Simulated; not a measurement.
# TiO: tests of the settings

Aim, for TiO: sweep the k-point mesh shifted by half a step.

Program: an electronic-structure code. Level of theory: DFT r2SCAN, scalar-relativistic, plane waves, PAW. These are calculated values, not measurements.

1 further run of the same task is left out (it didn't finish).

**1. The system as given**

The structure is hexagonal, space group P-62m (No. 189). The conventional cell has a = 4.989 Å, b = 4.989 Å, c = 2.873 Å, α = 90.00°, β = 90.00°, γ = 120.00°. Ti (site symmetry -6) has 6 O at 2.10 Å as nearest neighbours. Ti (site symmetry -62m) is surrounded by 3 O at 1.97 Å. O (site symmetry m2m) has 5 Ti at 1.97 to 2.10 Å as nearest neighbours.

As a file:

```
Ti O
1.0
     4.98909    0.00000    0.00000
    -2.49454    4.32068    0.00000
     0.00000    0.00000    2.87331
Ti O
3 3
Direct
  0.66667 0.33333 0.50000
  0.33333 0.66667 0.50000
  0.00000 0.00000 0.00000
  0.60556 0.60556 0.00000
  0.39444 0.00000 0.00000
  0.00000 0.39444 0.00000
```

The structure comes from the Materials Project (structure only); it is used as listed.

**2. The base input**

input.yaml

```yaml
crystal:
  lattice:
    - [4.989087772, 0.0, 0.0]
    - [-2.494543886, 4.3206767523, 0.0]
    - [0.0, 0.0, 2.87331344]
  atoms:
    - { symbol: Ti, position: [0.66666667, 0.33333333, 0.5] }
    - { symbol: Ti, position: [0.33333333, 0.66666667, 0.5] }
    - { symbol: Ti, position: [0.0, 0.0, 0.0] }
    - { symbol: O, position: [0.60555924, 0.60555924, 0.0] }
    - { symbol: O, position: [0.39444076, 0.0, 0.0] }
    - { symbol: O, position: [0.0, 0.39444076, 0.0] }
basis:
  ecutwfc: 500
kpoints:
  mp_grid: { grid: [12, 12, 12] }
hamiltonian:
  xc: r2scan
scf:
  occupations: { method: gaussian, width: 0.1 }
output:
  forces: true
  stress: true
  eigenvalues: true
  populations: true
  write_density: true
  write_potential: true
  elf: true
  volumetric_format: npy
```

It was run beforehand and gave: -1537.9889 eV/atom at zero smearing, pressure -1.51 GPa, largest force 0.034 eV/Å, no gap on the mesh, in 9 SCF cycles and 2.1 min.

**3. K-point mesh shifted by half a step set to 6×6×6**

input.yaml

```yaml
crystal:
  lattice:
    - [4.989087772, 0.0, 0.0]
    - [-2.494543886, 4.3206767523, 0.0]
    - [0.0, 0.0, 2.87331344]
  atoms:
    - { symbol: Ti, position: [0.6666666667, 0.3333333333, 0.5] }
    - { symbol: Ti, position: [0.3333333333, 0.6666666667, 0.5] }
    - { symbol: Ti, position: [0.0, 0.0, 0.0] }
    - { symbol: O, position: [0.60555924, 0.60555924, 0.0] }
    - { symbol: O, position: [0.39444076, 0.0, 0.0] }
    - { symbol: O, position: [0.0, 0.39444076, 0.0] }
basis:
  ecutwfc: 500
kpoints:
  mp_grid: { grid: [6, 6, 6], shift: [0.5, 0.5, 0.5] }
hamiltonian:
  xc: r2scan
scf:
  occupations: { method: gaussian, width: 0.1 }
output:
  forces: true
  stress: true
  eigenvalues: true
```

Started as:

```bash
dft run input.yaml --threads 1 --pin off --max-ram 2560MiB --backend cpu --events-out ev --progress --plain --runs-dir out
```

Log (excerpt; [...] marks lines left out):

```text
Warning: crystal.symmetry: narrowed to the stabiliser of the k-point mesh — unitary ops 12 → 4; excluded 8 operations that carry a point of the 6×6×6 mesh (shift [0.5, 0.5, 0.5]) off the mesh (the run samples exactly the mesh kpoints.mp_grid names, as under crystal.symmetry.detect: false, [...]
Warning: RAYON_NUM_THREADS=1 ignored (pool sized by the plan → 1); use --threads N
[...]
Pseudopotentials: kind: paw
Pseudopotential: Ti, paw, valence charge 12, recommended cutoff 500 eV (meta_gga), Ti.paw
Pseudopotential: O, paw, valence charge 6, recommended cutoff 500 eV (meta_gga), O.paw
Functional definition: r2SCAN
[...]
Crystal: 6 atoms, lattice volume = 61.938 Å³
Basis set: ecut = 500 eV, 1565 PW (Γ), exchange–correlation on 160×160×96 points (64 copies of the dense FFT grid, shifted against one another)
Bands: 33, of which v1, the nominal top of the filled ones, is band 27 counted from 1 (26 counted from 0)
Symmetry: 4 space group operations
k-points: 36 of 216 (time reversal used)
[...]
SCF iter   1: F=—  HF=-9227.693366 eV  |F-HF|=—  |Δ(HF+E_count)|=         —  Δρ=2.52e-2  dr2=3.94e-1  dr2_τ=3.29e-1  ethr=1.77e-3  ⟨swp⟩=4.8  Hψ=4608  notcnv=0
[...]
SCF iter   8: F=-9227.933947 eV  HF=-9227.933947 eV  |F-HF|=6.32e-9  |Δ(HF+E_count)|=   3.65e-7  Δρ=7.61e-6  dr2=2.82e-8  dr2_τ=4.00e-9  ethr=1.85e-10  ⟨swp⟩=8.1  Hψ=4907  notcnv=0
[...]
SCF converged after 8 iterations
Free energy (F): -9227.933947 eV
[...]
E sigma→0 (E₀):  -9227.932909 eV
Entropy (-TS):   -0.002077 eV (-0.346 meV/atom)
Fermi energy:    16.095028 eV
[...]
--- Forces (eV/Å), atoms counted from 1 ---
  atom   1  Ti    -0.00481760     0.00716796     0.00000000
  atom   2  Ti     0.00861644    -0.00058819     0.00000000
  atom   3  Ti    -0.00430928    -0.00746389     0.00000000
  atom   4  O      0.02051336     0.03553018     0.00000000
  atom   5  O     -0.03254987    -0.00432142     0.00000000
  atom   6  O      0.01253248    -0.03034972     0.00000000
[...]
--- Stress (GPa, compression-positive) ---
       -1.444742       0.008311       0.000000
        0.008311      -1.435145       0.000000
        0.000000       0.000000      -1.715843
  P = ⅓ Tr σ = -1.5319 GPa (-15.319 kbar)
--- Band table (eV; the first three rows and the last of 36) ---
[...]
```

Wall time 29 s (1 thread of Intel Xeon at 2.50GHz (Skylake/Cascade Lake), shared host); peak memory 0.52 GiB.

Result: -1537.9888 eV/atom at zero smearing, pressure -1.53 GPa, largest force 0.041 eV/Å and no gap on the mesh. The log warns that the mesh lowers the symmetry.

**4. K-point mesh shifted by half a step: 6×6×8**

Changes to input.yaml since step 3:

```diff
@@ -15,3 +15,3 @@
 kpoints:
-  mp_grid: { grid: [6, 6, 6], shift: [0.5, 0.5, 0.5] }
+  mp_grid: { grid: [6, 6, 8], shift: [0.5, 0.5, 0.5] }
 hamiltonian:
```

Started as:

```bash
dft run input.yaml --threads 1 --pin off --max-ram 2560MiB --backend cpu --events-out ev --progress --plain --runs-dir out
```

Log (excerpt; [...] marks lines left out):

```text
Warning: crystal.symmetry: narrowed to the stabiliser of the k-point mesh — unitary ops 12 → 4; excluded 8 operations that carry a point of the 6×6×8 mesh (shift [0.5, 0.5, 0.5]) off the mesh (the run samples exactly the mesh kpoints.mp_grid names, as under crystal.symmetry.detect: false, [...]
Warning: RAYON_NUM_THREADS=1 ignored (pool sized by the plan → 1); use --threads N
[...]
[... 4 set-up lines as earlier in the session ...]
[...]
Crystal: 6 atoms, lattice volume = 61.938 Å³
Basis set: ecut = 500 eV, 1565 PW (Γ), exchange–correlation on 160×160×96 points (64 copies of the dense FFT grid, shifted against one another)
Bands: 33, of which v1, the nominal top of the filled ones, is band 27 counted from 1 (26 counted from 0)
[... 1 set-up line as earlier in the session ...]
k-points: 48 of 288 (time reversal used)
[...]
SCF iter   1: F=—  HF=-9227.694213 eV  |F-HF|=—  |Δ(HF+E_count)|=         —  Δρ=2.52e-2  dr2=3.95e-1  dr2_τ=3.29e-1  ethr=1.77e-3  ⟨swp⟩=4.8  Hψ=6150  notcnv=0
[...]
SCF iter   9: F=-9227.934791 eV  HF=-9227.934791 eV  |F-HF|=7.65e-9  |Δ(HF+E_count)|=   5.29e-8  Δρ=5.17e-6  dr2=1.63e-8  dr2_τ=1.38e-9  ethr=1.85e-10  ⟨swp⟩=9.1  Hψ=6589  notcnv=0
[...]
SCF converged after 9 iterations
Free energy (F): -9227.934791 eV
[...]
E sigma→0 (E₀):  -9227.933060 eV
Entropy (-TS):   -0.003462 eV (-0.577 meV/atom)
Fermi energy:    16.083574 eV
[...]
--- Forces (eV/Å), atoms counted from 1 ---
  atom   1  Ti    -0.00468771     0.00445780     0.00000000
  atom   2  Ti     0.00620442    -0.00183078     0.00000000
  atom   3  Ti    -0.00258778    -0.00448217     0.00000000
  atom   4  O      0.01941143     0.03362159     0.00000000
  atom   5  O     -0.03147039    -0.00302053     0.00000000
  atom   6  O      0.01311934    -0.02876442     0.00000000
[...]
--- Stress (GPa, compression-positive) ---
       -1.447231       0.009713       0.000000
        0.009713      -1.436015       0.000000
        0.000000       0.000000      -1.648311
  P = ⅓ Tr σ = -1.5105 GPa (-15.105 kbar)
--- Band table (eV; the first three rows and the last of 48) ---
[...]
```

It took 46 s on 1 thread of Intel Xeon at 2.50GHz (Skylake/Cascade Lake), shared host; peak memory 0.53 GiB.

This run gives -1537.9888 eV/atom at zero smearing, pressure -1.51 GPa, largest force 0.039 eV/Å and no gap on the mesh. The log warns that the mesh lowers the symmetry.

**5. K-point mesh shifted by half a step set to 6×6×10**

Changes to input.yaml since step 4:

```diff
@@ -15,3 +15,3 @@
 kpoints:
-  mp_grid: { grid: [6, 6, 8], shift: [0.5, 0.5, 0.5] }
+  mp_grid: { grid: [6, 6, 10], shift: [0.5, 0.5, 0.5] }
 hamiltonian:
```

Started as:

```bash
dft run input.yaml --threads 1 --pin off --max-ram 2560MiB --backend cpu --events-out ev --progress --plain --runs-dir out
```

Log (excerpt; [...] marks lines left out):

```text
Warning: crystal.symmetry: narrowed to the stabiliser of the k-point mesh — unitary ops 12 → 4; excluded 8 operations that carry a point of the 6×6×10 mesh (shift [0.5, 0.5, 0.5]) off the mesh (the run samples exactly the mesh kpoints.mp_grid names, as under crystal.symmetry.detect: [...]
Warning: RAYON_NUM_THREADS=1 ignored (pool sized by the plan → 1); use --threads N
[...]
[... 4 set-up lines as earlier in the session ...]
[...]
Crystal: 6 atoms, lattice volume = 61.938 Å³
Basis set: ecut = 500 eV, 1565 PW (Γ), exchange–correlation on 160×160×96 points (64 copies of the dense FFT grid, shifted against one another)
Bands: 33, of which v1, the nominal top of the filled ones, is band 27 counted from 1 (26 counted from 0)
[... 1 set-up line as earlier in the session ...]
k-points: 60 of 360 (time reversal used)
[...]
SCF iter   1: F=—  HF=-9227.696640 eV  |F-HF|=—  |Δ(HF+E_count)|=         —  Δρ=2.53e-2  dr2=3.96e-1  dr2_τ=3.30e-1  ethr=1.77e-3  ⟨swp⟩=4.8  Hψ=7689  notcnv=0
[...]
SCF iter   9: F=-9227.936825 eV  HF=-9227.936825 eV  |F-HF|=4.69e-9  |Δ(HF+E_count)|=   7.37e-8  Δρ=5.88e-6  dr2=2.55e-8  dr2_τ=7.10e-10  ethr=1.85e-10  ⟨swp⟩=9.8  Hψ=7896  notcnv=0
[...]
SCF converged after 9 iterations
Free energy (F): -9227.936825 eV
[...]
E sigma→0 (E₀):  -9227.935425 eV
Entropy (-TS):   -0.002800 eV (-0.467 meV/atom)
Fermi energy:    16.060998 eV
[...]
--- Forces (eV/Å), atoms counted from 1 ---
  atom   1  Ti    -0.01573314     0.00698388     0.00000000
  atom   2  Ti     0.01391479    -0.01013336     0.00000000
  atom   3  Ti     0.00123816     0.00214455     0.00000000
  atom   4  O      0.01857989     0.03218132     0.00000000
  atom   5  O     -0.03103357    -0.00286760     0.00000000
  atom   6  O      0.01303338    -0.02830966     0.00000000
[...]
--- Stress (GPa, compression-positive) ---
       -1.511928       0.022528       0.000000
        0.022528      -1.485915       0.000000
        0.000000       0.000000      -1.541335
  P = ⅓ Tr σ = -1.5131 GPa (-15.131 kbar)
--- Band table (eV; the first three rows and the last of 60) ---
[...]
```

It took 45 s on 1 thread of Intel Xeon at 2.50GHz (Skylake/Cascade Lake), shared host; peak memory 0.55 GiB.

This run gives -1537.9892 eV/atom at zero smearing, pressure -1.51 GPa, largest force 0.037 eV/Å and no gap on the mesh. The log warns that the mesh lowers the symmetry.

**6. The sweep of the k-point mesh shifted by half a step side by side**

ΔE: energy per atom at zero smearing, less that of the base run (12×12×12 mesh through Γ, Gaussian smearing of 0.1 eV). Pressure is positive in compression.

```
shifted mesh  ΔE (meV/atom)  pressure (GPa)  largest change of a force component (eV/Å)  irreducible points  SCF cycles  CPU time
       6×6×6           0.09           -1.53                                       0.009                  36           8      29 s
       6×6×8           0.06           -1.51                                       0.006                  48           9      46 s
      6×6×10          -0.33           -1.51                                       0.016                  60           9      45 s
```

Times: CPU seconds on a shared machine, a rough guide.

**7. Results**

```
                                                 quantity                     value
largest energy shift, k-point mesh shifted by half a step  -0.33 meV/atom at 6×6×10
```

In words: The densest shifted mesh lands 0.33 meV/atom from the base run. The shift lowers the symmetry that the mesh keeps. Spin polarisation is off in the runs that give these values; a magnetic solution could lie lower.
